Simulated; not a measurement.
# MoI6: from a guess to a relaxed structure

Aim: relax a trial structure of MoI6 and see where it ends.

Method: DFT PBE, scalar-relativistic, plane waves, PAW.

## (1) Starting point

Symmetry: Pm-3m, No. 221, cubic system. The conventional cell has a = 6.573 Å, b = 6.573 Å, c = 6.573 Å, α = 90.00°, β = 90.00°, γ = 90.00°. Around I (site symmetry 4mm) lie 5 I at 2.61 to 2.80 Å.

Coordinates:

```cif
data_structure
_symmetry_space_group_name_H-M 'Pm-3m'
_symmetry_Int_Tables_number 221
_cell_length_a 6.5731
_cell_length_b 6.5731
_cell_length_c 6.5731
_cell_angle_alpha 90.000
_cell_angle_beta 90.000
_cell_angle_gamma 90.000
_cell_volume 283.99
loop_
_atom_site_label
_atom_site_type_symbol
_atom_site_symmetry_multiplicity
_atom_site_Wyckoff_symbol
_atom_site_fract_x
_atom_site_fract_y
_atom_site_fract_z
_atom_site_occupancy
Mo1 Mo 1 a 0.00000 0.00000 0.00000 1
I1 I 6 f 0.80113 0.50000 0.50000 1
```

The cell is invented: species swapped into a database cell of YB6 (Pm-3m, No. 221), with Mo on the Y sites and I on the B sites. The dimensions are guesses.

## (2) Probe: one point on a coarse mesh

input.yaml reads:

```yaml
crystal:
  lattice:
    - [6.57305751, 0.0, 0.0]
    - [0.0, 6.57305751, 0.0]
    - [0.0, 0.0, 6.57305751]
  atoms:
    - { symbol: Mo, position: [0.0, 0.0, 0.0], spin: 1.0 }
    - { symbol: I, position: [0.80113411, 0.5, 0.5] }
    - { symbol: I, position: [0.19886589, 0.5, 0.5] }
    - { symbol: I, position: [0.5, 0.5, 0.80113411] }
    - { symbol: I, position: [0.5, 0.5, 0.19886589] }
    - { symbol: I, position: [0.5, 0.19886589, 0.5] }
    - { symbol: I, position: [0.5, 0.80113411, 0.5] }
basis:
  ecutwfc: 420
kpoints:
  mp_grid: { grid: [4, 4, 4] }
hamiltonian:
  xc: pbe
scf:
  occupations: { method: gaussian, width: 0.1 }
  lower_state_search: "off"
output:
  forces: true
  stress: true
  eigenvalues: true
  populations: true
magnetization:
  spin_polarized: true
```

The run is started by

```console
$ dft run input.yaml --threads 1 --pin off --max-ram 2560MiB --backend cpu --events-out ev --progress --plain --runs-dir out
```

The log of the run, cut to the lines that bear on the results:

```text
Warning: RAYON_NUM_THREADS=1 ignored (pool sized by the plan → 1); use --threads N
[...]
Pseudopotentials: kind: paw
Pseudopotential: Mo, paw, valence charge 14, recommended cutoff 420 eV (normal), Mo.paw
Pseudopotential: I, paw, valence charge 17, recommended cutoff 420 eV (normal), I.paw
Functional definition: PBE
[...]
Crystal: 7 atoms, lattice volume = 283.990 Å³
Basis set: ecut = 420 eV, 5497 PW (Γ), exchange–correlation on 90×90×90 points (8 copies of the dense FFT grid, shifted against one another)
Bands: 71, of which v1, the nominal top of the filled ones, is band 58 counted from 1 (57 counted from 0)
Symmetry: 48 space group operations
Space group: Pm-3m (ITA 221), of the structure as read, at distance tolerance 6.6e-5 Å
[...]
  atom   5  I      0.00000000     0.00000000    -4.95508388
  atom   6  I     -0.00000000    -4.95508388    -0.00000000
  atom   7  I      0.00000000     4.95508388     0.00000000
[...]
--- Stress (GPa, compression-positive) ---
       24.061824       0.000000       0.000000
       -0.000000      24.061824       0.000000
        0.000000      -0.000000      24.061824
  P = ⅓ Tr σ = 24.0618 GPa (240.618 kbar)
--- Band table (eV; the first three rows and the last of 20) ---
[...]
--- Löwdin populations: 7 sites ---
  site symbol       q [e]    m [muB]
     0     Mo     14.0273     5.8826
     1      I     16.8247     0.0137
     2      I     16.8247     0.0137
     3      I     16.8247     0.0137
     4      I     16.8247     0.0137
     5      I     16.8247     0.0137
     6      I     16.8247     0.0137
  spilling = 0.008830 (of n_electrons = 116.000000)
```

It took 37 s on 1 thread of Intel Xeon Platinum 8488C (Sapphire Rapids), shared host; peak memory 0.77 GiB.

Site by site:

```tsv
atom	moment in the atom's sphere (μB)	Löwdin electrons
Mo1	5.47	14.03
I2	0.01	16.82
I3	0.01	16.82
I4	0.01	16.82
I5	0.01	16.82
I6	0.01	16.82
I7	0.01	16.82
```

The Löwdin counts miss 1.02 of the 116 electrons, which the atomic orbitals do not span, so they are no charges.

From the probe: pressure 24.1 GPa, largest force 4.96 eV/Å, gap on this mesh none (metal). A cheap, loose relaxation comes first.

## (3) Rough relaxation on the coarse mesh

input.yaml, as its differences from that of step 2:

```diff
@@ -29 +29,6 @@
   spin_polarized: true
+relax:
+  adjacent_minimum: "off"
+  f_tol: 0.04
+  max_steps: 70
+  cell: { stress_tol: 0.4 }
```

The run is started by

```console
$ dft run input.yaml --threads 1 --pin off --max-ram 2560MiB --backend cpu --events-out ev --progress --plain --runs-dir out
```

The log of the run:

```text
Warning: RAYON_NUM_THREADS=1 ignored (pool sized by the plan → 1); use --threads N
Engine: dft, x86_64-unknown-linux-gnu
Pseudopotentials: kind: paw
Pseudopotential: Mo, paw, valence charge 14, recommended cutoff 420 eV (normal), Mo.paw
Pseudopotential: I, paw, valence charge 17, recommended cutoff 420 eV (normal), I.paw
Functional definition: PBE
  parameter kappa = 0.804
  parameter beta = 0.06672455060314922
  exchange = pbe_x(kappa = kappa, mu = beta*pi^2/3)
  correlation = pbe_c(beta = beta)
Crystal: 7 atoms, lattice volume = 283.990 Å³
Basis set: ecut = 420 eV, 5497 PW (Γ), exchange–correlation on 90×90×90 points (8 copies of the dense FFT grid, shifted against one another)
Bands: 71, of which v1, the nominal top of the filled ones, is band 58 counted from 1 (57 counted from 0)
Symmetry: 48 space group operations
Space group: Pm-3m (ITA 221), of the structure as read, at distance tolerance 6.6e-5 Å
Magnetic group: BNS 221.92 (UNI 1594), of the structure as read, at distance tolerance 6.6e-5 Å
k-points: 10 of 64
Non-local potential: Mo, projectors of the file, l = 0: 3, l = 1: 2, l = 2: 2, l = 3: 1
Non-local potential: I, projectors of the file, l = 0: 2, l = 1: 2, l = 2: 2, l = 3: 2
PAW form: soft (Blöchl's): semilocal exchange-correlation on the pseudo side does not see the compensation charge
PAW one-centre angular grid: Mo, 590 points (default); XC on 64 Gauss nodes
PAW one-centre angular grid: I, 590 points (default); XC on 64 Gauss nodes
Starting moments: Σ|m| = 1 μB on 1 of 7 sites
Initial wavefunctions: pseudopotential atomic-orbital guess
Functional: x = pbe(κ = 0.804, μ = 0.2195149727645171), c = pbe(β = 0.06672455060314922)
SCF iter   1: F=—  HF=-50018.216578 eV  |F-HF|=—  |Δ(HF+E_count)|=         —  Δρ=6.72e-2 (↑4.71e-2 ↓6.72e-2)  dr2=1.68e2  dr2_m=3.36e-1  M=0.212 μB ∫|m|=0.237 μB  β_m=0.30  ethr=3.10e-3  ⟨swp⟩=9.6  Hψ=6750  notcnv=0  defer=8
preconditioner: auto → Resta (q_TF=auto, 2.350 Å⁻¹)  ε∞=4.1  [insulator: Δε(μ)=0.166 eV  Ē_g=8.729 eV  σ=0.100 eV  W_gap=0.54  n_scr=80 (ndim 8)  ℏωp=15.3 eV  f_vac=0.273  D(μ)=3.53/eV (n_scr^D=18)  ε∞_Penn≈4.1]
spin=Collinear: Resta preconditioning applied to the charge; magnetization (m = ρ↑ − ρ↓) channel mixes plain (no charge-response kernel on spin).
SCF iter   2: F=—  HF=-50030.899525 eV  |F-HF|=—  |Δ(HF+E_count)|=    1.27e1  Δρ=6.48e-2 (↑6.48e-2 ↓4.80e-2)  dr2=1.51e2  dr2_m=2.24e-1  M=0.127 μB ∫|m|=0.127 μB  β_m=0.30  ethr=3.10e-3  ⟨swp⟩=4.7  Hψ=3260  notcnv=0  defer=103
preconditioner: auto → none  [metal: Δε(μ)=0.042 eV  Ē_g=9.879 eV  σ=0.100 eV  W_gap=0.22  n_scr=80 (ndim 8)  ℏωp=14.7 eV  f_vac=0.282  D(μ)=3.99/eV (n_scr^D=18)]
SCF iter   3: F=—  HF=-50014.410538 eV  |F-HF|=—  |Δ(HF+E_count)|=    1.65e1  Δρ=4.22e-2 (↑4.22e-2 ↓4.09e-2)  dr2=7.59e1  dr2_m=2.04e-2  M=0.710 μB ∫|m|=0.713 μB  β_m=1.00  ethr=3.10e-3  ⟨swp⟩=3.9  Hψ=3128  notcnv=0  defer=110
SCF iter   4: F=—  HF=-50020.685109 eV  |F-HF|=—  |Δ(HF+E_count)|=    6.27e0  Δρ=6.78e-2 (↑5.85e-2 ↓6.78e-2)  dr2=1.76e2  dr2_m=6.02e-2  M=0.286 μB ∫|m|=0.295 μB  β_m=0.30  ethr=3.10e-3  ⟨swp⟩=3.9  Hψ=3381  notcnv=0  defer=55
SCF iter   5: F=—  HF=-50011.397718 eV  |F-HF|=—  |Δ(HF+E_count)|=    9.29e0  Δρ=3.88e-2 (↑6.16e-3 ↓3.88e-2)  dr2=1.49e1  dr2_m=1.03e0  M=2.806 μB ∫|m|=2.812 μB  β_m=1.00  ethr=3.10e-3  ⟨swp⟩=4.0  Hψ=3177  notcnv=1  defer=93
SCF iter   6: F=—  HF=-50013.054153 eV  |F-HF|=—  |Δ(HF+E_count)|=    1.66e0  Δρ=2.97e-2 (↑2.97e-2 ↓1.82e-2)  dr2=1.16e0  dr2_m=1.48e0  M=5.712 μB ∫|m|=5.722 μB  β_m=1.00  ethr=3.10e-3  ⟨swp⟩=2.9  Hψ=2219  notcnv=0  defer=67
SCF iter   7: F=—  HF=-50014.095589 eV  |F-HF|=—  |Δ(HF+E_count)|=    1.04e0  Δρ=7.51e-3 (↑7.51e-3 ↓2.96e-3)  dr2=6.50e-1  dr2_m=2.48e-2  M=5.960 μB ∫|m|=5.964 μB  β_m=1.00  ethr=9.99e-4  ⟨swp⟩=3.6  Hψ=1976  notcnv=0  defer=72
SCF iter   8: F=—  HF=-50014.734840 eV  |F-HF|=—  |Δ(HF+E_count)|=   6.39e-1  Δρ=1.04e-2 (↑1.04e-2 ↓5.77e-3)  dr2=2.10e0  dr2_m=1.61e-2  M=5.858 μB ∫|m|=5.873 μB  β_m=0.30  ethr=5.60e-4  ⟨swp⟩=3.2  Hψ=2033  notcnv=0  defer=72
Mixer restart at iter 8: flushing history
spin-set hold released at iteration 8 (site moments contracting): the magnetisation degrees of freedom join the quasi-Newton model from the next iteration; the mixer history was flushed
SCF iter   9: F=—  HF=-50014.181963 eV  |F-HF|=—  |Δ(HF+E_count)|=   5.53e-1  Δρ=2.47e-3 (↑2.47e-3 ↓1.94e-3)  dr2=5.87e-2  dr2_m=5.72e-3  M=5.964 μB ∫|m|=5.967 μB  β_m=0.33  ethr=5.60e-4  ⟨swp⟩=4.1  Hψ=3164  notcnv=0  defer=72
SCF iter  10: F=—  HF=-50014.207884 eV  |F-HF|=—  |Δ(HF+E_count)|=   2.59e-2  Δρ=2.03e-3 (↑2.03e-3 ↓1.16e-3)  dr2=6.63e-3  dr2_m=4.81e-3  M=5.962 μB ∫|m|=5.964 μB  β_m=0.51  ethr=5.06e-5  ⟨swp⟩=2.0  Hψ=1786  notcnv=0  defer=78
SCF iter  11: F=—  HF=-50014.232717 eV  |F-HF|=—  |Δ(HF+E_count)|=   2.48e-2  Δρ=4.66e-4 (↑4.40e-4 ↓4.66e-4)  dr2=4.07e-3  dr2_m=2.04e-4  M=5.966 μB ∫|m|=5.967 μB  β_m=0.46  ethr=5.71e-6  ⟨swp⟩=2.2  Hψ=2642  notcnv=0  defer=81
SCF iter  12: F=—  HF=-50014.232972 eV  |F-HF|=—  |Δ(HF+E_count)|=   2.55e-4  Δρ=1.28e-4 (↑7.00e-5 ↓1.28e-4)  dr2=8.98e-5  dr2_m=1.40e-5  M=5.972 μB ∫|m|=5.973 μB  β_m=0.54  ethr=3.51e-6  ⟨swp⟩=2.0  Hψ=2574  notcnv=0  defer=83
SCF iter  13: F=—  HF=-50014.233010 eV  |F-HF|=—  |Δ(HF+E_count)|=   3.84e-5  Δρ=3.92e-5 (↑2.71e-5 ↓3.92e-5)  dr2=6.25e-6  dr2_m=2.10e-6  M=5.977 μB ∫|m|=5.977 μB  β_m=0.55  ethr=7.74e-8  ⟨swp⟩=2.9  Hψ=2597  notcnv=0  defer=84
SCF iter  14: F=—  HF=-50014.233015 eV  |F-HF|=—  |Δ(HF+E_count)|=   4.82e-6  Δρ=2.19e-5 (↑2.02e-5 ↓2.19e-5)  dr2=2.33e-7  dr2_m=1.11e-6  M=5.980 μB ∫|m|=5.981 μB  β_m=0.78  ethr=5.39e-9  ⟨swp⟩=2.5  Hψ=2743  notcnv=0  defer=84
SCF iter  15: F=—  HF=-50014.233019 eV  |F-HF|=—  |Δ(HF+E_count)|=   3.50e-6  Δρ=1.32e-5 (↑1.32e-5 ↓1.32e-5)  dr2=3.73e-8  dr2_m=4.44e-7  M=5.986 μB ∫|m|=5.986 μB  β_m=0.89  ethr=8.62e-11  ⟨swp⟩=17.6  Hψ=7828  notcnv=0
iter 16 did not close the SCF: its close was put off for a magnetic moment that had not settled (scf_convergence_deferred on its scf_iter line)
SCF iter  16: F=-50014.233021 eV  HF=-50014.233021 eV  |F-HF|=1.33e-8  |Δ(HF+E_count)|=   2.12e-6  Δρ=6.72e-6 (↑6.72e-6 ↓4.42e-6)  dr2=9.48e-8  dr2_m=6.96e-8  M=5.993 μB ∫|m|=5.994 μB  β_m=0.89  ethr=3.21e-11  ⟨swp⟩=6.8  Hψ=5512  notcnv=0
SCF iter  17: F=-50014.233021 eV  HF=-50014.233021 eV  |F-HF|=2.30e-8  |Δ(HF+E_count)|=   1.83e-7  Δρ=1.73e-6 (↑1.73e-6 ↓1.26e-6)  dr2=2.79e-8  dr2_m=2.30e-9  M=5.996 μB ∫|m|=5.997 μB  ethr=3.21e-11  ⟨swp⟩=2.5  Hψ=5209  notcnv=0
SCF 1 converged in 17 iterations: F = -50014.233021 eV  dr2 = 2.79e-8
relax step   1: F+E_penalty+E_count = -50014.23302108 eV  Δ(F+E_penalty+E_count) = +0.000e0 eV  max|allowed force component| = 4.955e0 eV/Å  Δτ_max = 0.0000 Å  P = +24.062 GPa  Ω = 283.990 Å³  (17 SCF iters, dr2 threshold 1.00e-7 eV, accepted)
[... from here on, the SCF cycles and remarks between the steps are left out ...]
relax step   2: F+E_penalty+E_count = -50019.37640934 eV  Δ(F+E_penalty+E_count) = -5.143e0 eV  max|allowed force component| = 4.709e0 eV/Å  Δτ_max = 0.1731 Å  P = +15.846 GPa  Ω = 327.514 Å³  energy of the carried Pulay correction = -5.150e-3 eV  (11 SCF iters, dr2 threshold 7.00e-7 eV, accepted)
relax step   3: F+E_penalty+E_count = -50022.25822818 eV  Δ(F+E_penalty+E_count) = -2.882e0 eV  max|allowed force component| = 1.806e0 eV/Å  Δτ_max = 0.0285 Å  P = +9.925 GPa  Ω = 356.835 Å³  energy of the carried Pulay correction = -8.228e-3 eV  (13 SCF iters, dr2 threshold 7.00e-7 eV, accepted)
relax step   4: F+E_penalty+E_count = -50024.50701786 eV  Δ(F+E_penalty+E_count) = -2.249e0 eV  max|allowed force component| = 5.189e-1 eV/Å  Δτ_max = 0.0075 Å  P = +4.509 GPa  Ω = 407.135 Å³  energy of the carried Pulay correction = -1.291e-2 eV  (16 SCF iters, dr2 threshold 7.00e-7 eV, accepted)
relax step   5: F+E_penalty+E_count = -50025.32624757 eV  Δ(F+E_penalty+E_count) = -8.192e-1 eV  max|allowed force component| = 3.062e-2 eV/Å  Δτ_max = 0.0030 Å  P = +0.366 GPa  Ω = 462.979 Å³  energy of the carried Pulay correction = -1.739e-2 eV  (17 SCF iters, dr2 threshold 7.00e-7 eV, accepted)
relax step   6: F+E_penalty+E_count = -50025.73985789 eV  Δ(F+E_penalty+E_count) = -4.136e-1 eV  max|allowed force component| = 3.488e-2 eV/Å  Δτ_max = 0.0000 Å  P = +2.027 GPa  Ω = 462.979 Å³  stress off target by 2.03e0 GPa  SCF on the basis re-selected at this cell (its energy is not comparable with the rows above)  (10 SCF iters)
relax step   7: F+E_penalty+E_count = -50026.05221968 eV  Δ(F+E_penalty+E_count) = -3.124e-1 eV  max|allowed force component| = 1.841e-1 eV/Å  Δτ_max = 0.0068 Å  P = +1.024 GPa  Ω = 496.136 Å³  energy of the carried Pulay correction = -2.398e-3 eV  (11 SCF iters, dr2 threshold 7.00e-7 eV, accepted)
relax step   8: F+E_penalty+E_count = -50026.29508195 eV  Δ(F+E_penalty+E_count) = -2.429e-1 eV  max|allowed force component| = 8.977e-2 eV/Å  Δτ_max = 0.0454 Å  P = +0.155 GPa  Ω = 560.527 Å³  energy of the carried Pulay correction = -7.850e-3 eV  (13 SCF iters, dr2 threshold 7.00e-7 eV, accepted)
relax step   9: F+E_penalty+E_count = -50026.31936672 eV  Δ(F+E_penalty+E_count) = -2.428e-2 eV  max|allowed force component| = 4.845e-2 eV/Å  Δτ_max = 0.0236 Å  P = +0.040 GPa  Ω = 586.235 Å³  energy of the carried Pulay correction = -1.030e-2 eV  (10 SCF iters, dr2 threshold 5.04e-7 eV, accepted)
relax step  10: F+E_penalty+E_count = -50026.32357372 eV  Δ(F+E_penalty+E_count) = -4.207e-3 eV  max|allowed force component| = 1.739e-2 eV/Å  Δτ_max = 0.0189 Å  P = +0.024 GPa  Ω = 604.036 Å³  energy of the carried Pulay correction = -1.209e-2 eV  (11 SCF iters, dr2 threshold 1.47e-7 eV, accepted)
relax step  11: F+E_penalty+E_count = -50026.34035511 eV  Δ(F+E_penalty+E_count) = -1.678e-2 eV  max|allowed force component| = 1.698e-2 eV/Å  Δτ_max = 0.0000 Å  P = +0.080 GPa  Ω = 604.036 Å³  stress off target by 8.04e-2 GPa  SCF on the basis re-selected at this cell (its energy is not comparable with the rows above)  (11 SCF iters)
basis re-selected at this cell: Δ(F+E_penalty+E_count) = -1.678e-2 eV, ΔP = +0.056 GPa vs the last step (what re-selecting the basis moved, of the pressure what is left beyond the Pulay correction that the steps carried, after the strain that the cell walked since its last selection, with what the two solves' SCF thresholds leave and, on support functions, any second-order correction that the steps lacked; it is no measure of the basis error at this ecutwfc). The dense FFT grid was sized anew with the basis: this SCF ran on 60×60×60 points, the steps before it on 54×54×54, so part of this shift can come from that change (see relax.cell in the input reference). This SCF's stress stands 8.04e-2 GPa from its target on what of the cell is left free (relax.cell.stress_tol is 4.00e-1 GPa) and its largest allowed force component is 1.70e-2 eV/Å (relax.f_tol is 4.00e-2 eV/Å): within both
SCF converged after 11 iterations
an eigenvalue changed by more than its tolerance at an iteration that met the thresholds in force, so the SCF went on 1 time: the last check found none over its tolerance
Magnetization: 5.5756 μB (60.7878 up, 55.2122 down)
Absolute magnetization: 5.5761 μB (∫|ρ↑−ρ↓|, with the PAW one-centre terms)
Spin contamination: 0.0660 ħ² per cell (⟨S²⟩ above its minimum at these occupations)
Per-site moments (μB) at R_I (Å): [(5.4885194353276185, 2.530434455009189), (0.0009858236703314482, 1.1379130766093495), (0.0009858236703312977, 1.1379130766093495), (0.0009858236703313803, 1.137913076609349), (0.0009858236703314555, 1.137913076609349), (0.0009858236703316936, 1.137913076609349), (0.000985823670331415, 1.137913076609349)]
Free energy (F): -50026.340355 eV
Harris-Foulkes:  -50026.340355 eV  (|F-HF|=4.44e-10)
Internal energy: -50026.296704 eV  (E = F + TS)
E sigma→0 (E₀):  -50026.318530 eV
Entropy (-TS):   -0.043651 eV (-6.236 meV/atom)
Fermi energy:    -0.062451 eV
--- Per-component energies (eV) ---
  E_band       = -3216.745654
  E_kinetic    = 1570.638256
  E_local      = -20916.760259  (includes V_loc(G=0)·N_el)
  E_nonlocal   = -397.555249
  E_hartree    = 10075.813699
  E_xc         = -943.394782
  E_vxc        = -988.267045  (∫ρ·V_xc dr)
  E_paw        = -32095.862769  (= ΣΔE_a)
  E_vpaw       = -2636.429126  (= ΣTr[D̂ρ^β])
  E_aug_tail   = 0.000016  (compensation charges beyond the density's cutoff)
  E_ewald      = -7319.175615
  E_smearing   = -0.043651  (= −TS)
  E_closure    = 0.000000  (closes the sum)
  Σ components = -50026.340355   (vs F -50026.340355, Δ=0.00e0)
--- Forces (eV/Å), atoms counted from 1 ---
  atom   1  Mo     0.00000000    -0.00000000    -0.00000000
  atom   2  I     -0.01698047     0.00000000     0.00000000
  atom   3  I      0.01698047    -0.00000000     0.00000000
  atom   4  I      0.00000000    -0.00000000    -0.01698047
  atom   5  I     -0.00000000     0.00000000     0.01698047
  atom   6  I      0.00000000     0.01698047    -0.00000000
  atom   7  I     -0.00000000    -0.01698047     0.00000000
  max |Σ_I F_I| component: 3.25e-19 eV/Å
--- Stress (GPa, compression-positive) ---
        0.080389       0.000000       0.000000
        0.000000       0.080389      -0.000000
        0.000000      -0.000000       0.080389
  P = ⅓ Tr σ = 0.0804 GPa (0.804 kbar)
--- Band table (eV; the first three rows and the last of 20) ---
  k-point 0 ↑: bands = ["-60.6947", "-45.0454", "-45.0450", "-45.0450", "-44.9603", "-44.9603", "-44.9603", "-44.8957", "-44.8957", "-44.8957", "-44.8955", "-44.8955", "-44.8955", "-44.8732", "-44.8732", "-44.8732", "-44.8723", "-44.8723", "-44.8723", "-44.5478", "-44.5478", "-44.5477", "-44.5477", "-44.5477", "-44.5473", "-44.5459", "-44.5457", "-44.5457", "-44.5457", "-44.5457", "-44.5457", "-35.0075", "-35.0075", "-35.0075", "-13.2464", "-13.0090", "-13.0090", "-11.2638", "-11.2638", "-11.2638", "-4.9122", "-3.5026", "-3.5026", "-2.4587", "-2.4587", "-2.4587", "-2.1731", "-2.1731", "-2.1731", "-1.5403", "-1.5403", "-1.5403", "-0.4470", "-0.4470", "-0.4417", "-0.4417", "-0.4417", "-0.1570", "-0.1570", "-0.1570", "-0.1205", "0.8208", "0.8208", "0.8208", "3.7286", "3.7286", "3.7286", "4.3394", "5.0553", "5.0553", "5.9457"]
[... 3 lines left out ...]
--- Relaxed structure (9 steps of the walk, 9 accepted, 2 SCFs on fresh bases) ---
  F+E_penalty+E_count = -50026.34035511 eV   max|allowed force component| = 1.698e-2 eV/Å   (the final SCF, on the basis selected at the relaxed cell)
  cell:  # Å, volume = 604.0360 Å³
    - [8.453196017772553, 7.19013845904568e-33, 2.8246972517679455e-33]
    - [8.552847072295025e-50, 8.453196017772552, -5.135813185032629e-34]
    - [5.135813185032628e-34, -7.7037197775489426e-34, 8.453196017772552]
  atoms:
    - { symbol: Mo, position: [1.8756762043614935e-18, 9.991039078508457e-19, 1.7814211187151847e-18] }
    - { symbol: I, position: [0.8368322969432632, 0.5, 0.5] }
    - { symbol: I, position: [0.1631677030567369, 0.5, 0.5] }
    - { symbol: I, position: [0.5000000000000001, 0.5, 0.8368322969432632] }
    - { symbol: I, position: [0.5000000000000001, 0.5, 0.16316770305673686] }
    - { symbol: I, position: [0.5000000000000001, 0.1631677030567369, 0.5] }
    - { symbol: I, position: [0.5000000000000001, 0.8368322969432632, 0.5] }
--- Löwdin populations: 7 sites ---
  site symbol       q [e]    m [muB]
     0     Mo     13.5611     5.5543
     1      I     17.0371     0.0010
     2      I     17.0371     0.0010
     3      I     17.0371     0.0010
     4      I     17.0371     0.0010
     5      I     17.0371     0.0010
     6      I     17.0371     0.0010
  spilling = 0.001866 (of n_electrons = 116.000000)
```

Wall time 6.5 min (1 thread of Intel Xeon Platinum 8488C (Sapphire Rapids), shared host); peak memory 1.3 GiB.

The steps of the relaxation:

| step | energy from step 1 (eV/cell) | largest force component (eV/Å) | pressure (GPa) | volume (Å³) |
| --- | --- | --- | --- | --- |
| 1 | 0.0000 | 4.9551 | 24.06 | 283.99 |
| 2 | -5.1434 | 4.7094 | 15.85 | 327.51 |
| 3 | -8.0252 | 1.8064 | 9.93 | 356.83 |
| 4 | -10.2740 | 0.5189 | 4.51 | 407.14 |
| 5 | -11.0932 | 0.0306 | 0.37 | 462.98 |
| 6 | -11.5068 | 0.0349 | 2.03 | 462.98 |
| 7 | -11.8192 | 0.1841 | 1.02 | 496.14 |
| 8 | -12.0621 | 0.0898 | 0.15 | 560.53 |
| 9 | -12.0863 | 0.0485 | 0.04 | 586.23 |
| 10 | -12.0906 | 0.0174 | 0.02 | 604.04 |
| 11 | -12.1073 | 0.0170 | 0.08 | 604.04 |

Step 1 is the start. Steps 6, 11 each repeat the geometry before them on a plane-wave basis chosen anew, so the energy can jump there without any move.

|  | before | after | change |
| --- | --- | --- | --- |
| a (Å) | 6.573 | 8.453 | +28.6 % |
| b (Å) | 6.573 | 8.453 | +28.6 % |
| c (Å) | 6.573 | 8.453 | +28.6 % |
| volume (Å³/atom) | 40.57 | 86.29 | +112.7 % |
| shortest distance (Å) | 2.614 | 2.759 | +5.5 % |
| space group (0.01 Å) | Pm-3m | Pm-3m | same |

The end holds layers, chains or molecules that no bond joins, and this functional has no dispersion term, so the space between them comes out too large.

Forces and stress were held to the start's 48 operations: a distortion of lower symmetry was not tested.

Per atom:

```tsv
atom	moment in the atom's sphere (μB)	Löwdin electrons
Mo1	5.49	13.56
I2	0.00	17.04
I3	0.00	17.04
I4	0.00	17.04
I5	0.00	17.04
I6	0.00	17.04
I7	0.00	17.04
```

The Löwdin counts miss 0.22 of the 116 electrons, which the atomic orbitals do not span, so they are no charges.

(Continued in part 2 of 2.)
